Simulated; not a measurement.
# Cu (Fm-3m): band structure

Does Cu (Fm-3m) have a gap, and where are its band edges? The task is a band structure, for Cu (Fm-3m).

Computed with an electronic-structure code, driven from Python. Level of theory: DFT LDA, plane waves, PAW.

## (1) The structure

It takes space group Fm-3m (No. 225, cubic). Conventional cell: a = 3.615 Å, b = 3.615 Å, c = 3.615 Å, α = 90.00°, β = 90.00°, γ = 90.00°. Cu (site symmetry m-3m) is surrounded by 12 Cu at 2.56 Å.

No structure file is read: the coordinates are typed or built in the script.

## (2) The script

Contents of cu.py:

```python
"""Band structure of Cu."""

from dataclasses import dataclass

import dft as az
import numpy as np


@dataclass(frozen=True)
class Settings:
    functional: str = "lda"
    smearing: str = "gaussian"
    n_empty: int = 10


opts = Settings()

lattice = az.Lattice.of(
    (0.0, 1.8075, 1.8075),
    (1.8075, 0.0, 1.8075),
    (1.8075, 1.8075, 0.0),
)
sites = [
    ("Cu", (0.0, 0.0, 0.0)),
]
cell = az.Crystal(lattice=lattice)
for symbol, position in sites:
    cell = cell.atom(symbol, position)

# high-symmetry points in fractions of the reciprocal vectors
path = [
    ("K", (0.375, 0.375, 0.75)),
    ("G", (0.0, 0.0, 0.0)),
    ("L", (0.5, 0.5, 0.5)),
    ("W", (0.5, 0.25, 0.75)),
    ("X", (0.5, 0.0, 0.5)),
]
model = (
    cell.calculation()
    .functional(opts.functional)
    .occupations(opts.smearing, width=100 * az.meV)
    .kpoints(10, shift=0.5)
    .band_structure([point for _, point in path], intervals=8)
    .scf(extra_bands=opts.n_empty)
)
res = model.run(threads=1, pin="off")
summary = res.report

energy = summary["free_energy_ev"]
print("F of the Cu cell: {:.6f} eV = {:.6f} Ry = {:.6f} Ha".format(energy, energy / 13.605693, energy / 27.211386))
print("Fermi level {:.4f} eV, {} k-points, {} symmetry operations".format(summary["fermi_energy_ev"], summary["n_kpoints"], summary["n_symmetry_ops"]))

bands = res.band_structure()
fermi = bands.fermi_energy_ev
print(f"zero of the bands: {fermi:.3f} eV, the Fermi level found on the SCF mesh")
for spin, channel in enumerate(bands.channels):
    print("channel", spin, "- computed levels within 4 eV of the Fermi level")
    for i, (label, _) in enumerate(path):
        levels = channel.eigenvalues_ev[i * 8] - fermi
        print(f"  {label:3s}", " ".join(f"{e:7.3f}" for e in levels if abs(e) < 4))
```

## (3) The input behind the calls

The engine receives this input:

```yaml
crystal:
  lattice:
    - [0.0, 1.8075, 1.8075]
    - [1.8075, 0.0, 1.8075]
    - [1.8075, 1.8075, 0.0]
  atoms:
    - { symbol: Cu, position: [0.0, 0.0, 0.0] }
kpoints:
  mp_grid:
    grid: [10, 10, 10]
    shift: [0.5, 0.5, 0.5]
  band_path:
    path:
      - [0.375, 0.375, 0.75]
      - [0.0, 0.0, 0.0]
      - [0.5, 0.5, 0.5]
      - [0.5, 0.25, 0.75]
      - [0.5, 0.0, 0.5]
    npoints: 8
hamiltonian:
  xc: lda
scf:
  n_extra_bands: 10
  occupations:
    method: gaussian
    width: 0.1
```

## (4) Running it

Started as:

```sh
$ python cu.py
```

The program printed:

```text
DeckWarning: basis.ecutwfc = 420 eV, auto-derived from the records' recommended cutoffs: set by Cu (normal level)
DeckWarning: crystal.symmetry: narrowed to the stabiliser of the k-point mesh — unitary ops 48 → 12; excluded 36 operations that carry a point of the 10×10×10 mesh (shift [0.5, 0.5, 0.5]) off the mesh (the run samples exactly the mesh kpoints.mp_grid names, as under crystal.symmetry.detect: false, and its converged [...]
F of the Cu cell: -6555.684300 eV = -481.833913 Ry = -240.916957 Ha
Fermi level 16.3368 eV, 110 k-points, 12 symmetry operations
zero of the bands: 16.337 eV, the Fermi level found on the SCF mesh
channel 0 - computed levels within 4 eV of the Fermi level
  K    -2.781  -2.057  -1.674
  G    -3.047  -3.042  -3.042  -2.194  -2.194
  L    -3.066  -3.066  -1.621  -1.621  -1.033   3.702
  W    -3.558  -3.555  -2.237  -1.475
  X    -1.630  -1.477  -1.473   1.433
```

(Warnings from the package without file and line, shortened.)

Run time: 2.7 s. Hardware: 1 thread of Arm Neoverse V1, shared host; peak memory 0.33 GiB.

## (5) The run's own record

The report of the run holds:

| item | value |
| --- | --- |
| SCF cycles in all | 6 |
| k-points solved | 110 |
| plane waves | 259 |
| bands | 20 |
| valence electrons | 19 |
| free energy (eV) | -6555.68430 |
| Fermi level (eV) | 16.337 |

## (6) Band structure

The run's results hold a band table, bands.tsv.

From bands.tsv, the levels nearest the Fermi level at the path's corners, in eV from the Fermi level:

```
point  band 6  band 7  band 8  band 9  band 10  band 11  band 12  band 13
    K   -4.09   -2.78   -2.06   -1.67     4.29     5.70     7.77    15.00
    Γ   -3.05   -3.04   -3.04   -2.19    -2.19    22.71    24.99    24.99
    L   -3.07   -3.07   -1.62   -1.62    -1.03     3.70    21.21    21.75
    W   -3.56   -3.55   -2.24   -1.47     6.16     6.16     8.35     8.62
    X   -4.45   -1.63   -1.48   -1.47     1.43     7.08    12.93    12.93
```

## (7) Summary of results

| quantity | value |
| --- | --- |
| free energy | -6555.6843 eV |
| bands on the path | cross the Fermi level |

The path shows bands through the Fermi level: a metal at this level of theory. What to keep in mind:
- Spin is left out of this run.
- For a metal this k-point mesh is coarse: on a finer one energies can move by several to tens of meV an atom and pressures by half a GPa or more, differences at one mesh by less.
- The zero of the levels is a convention of the potentials, so an absolute Fermi energy is no work function.
- Gaps and levels are Kohn-Sham values on a finite set of k-points.
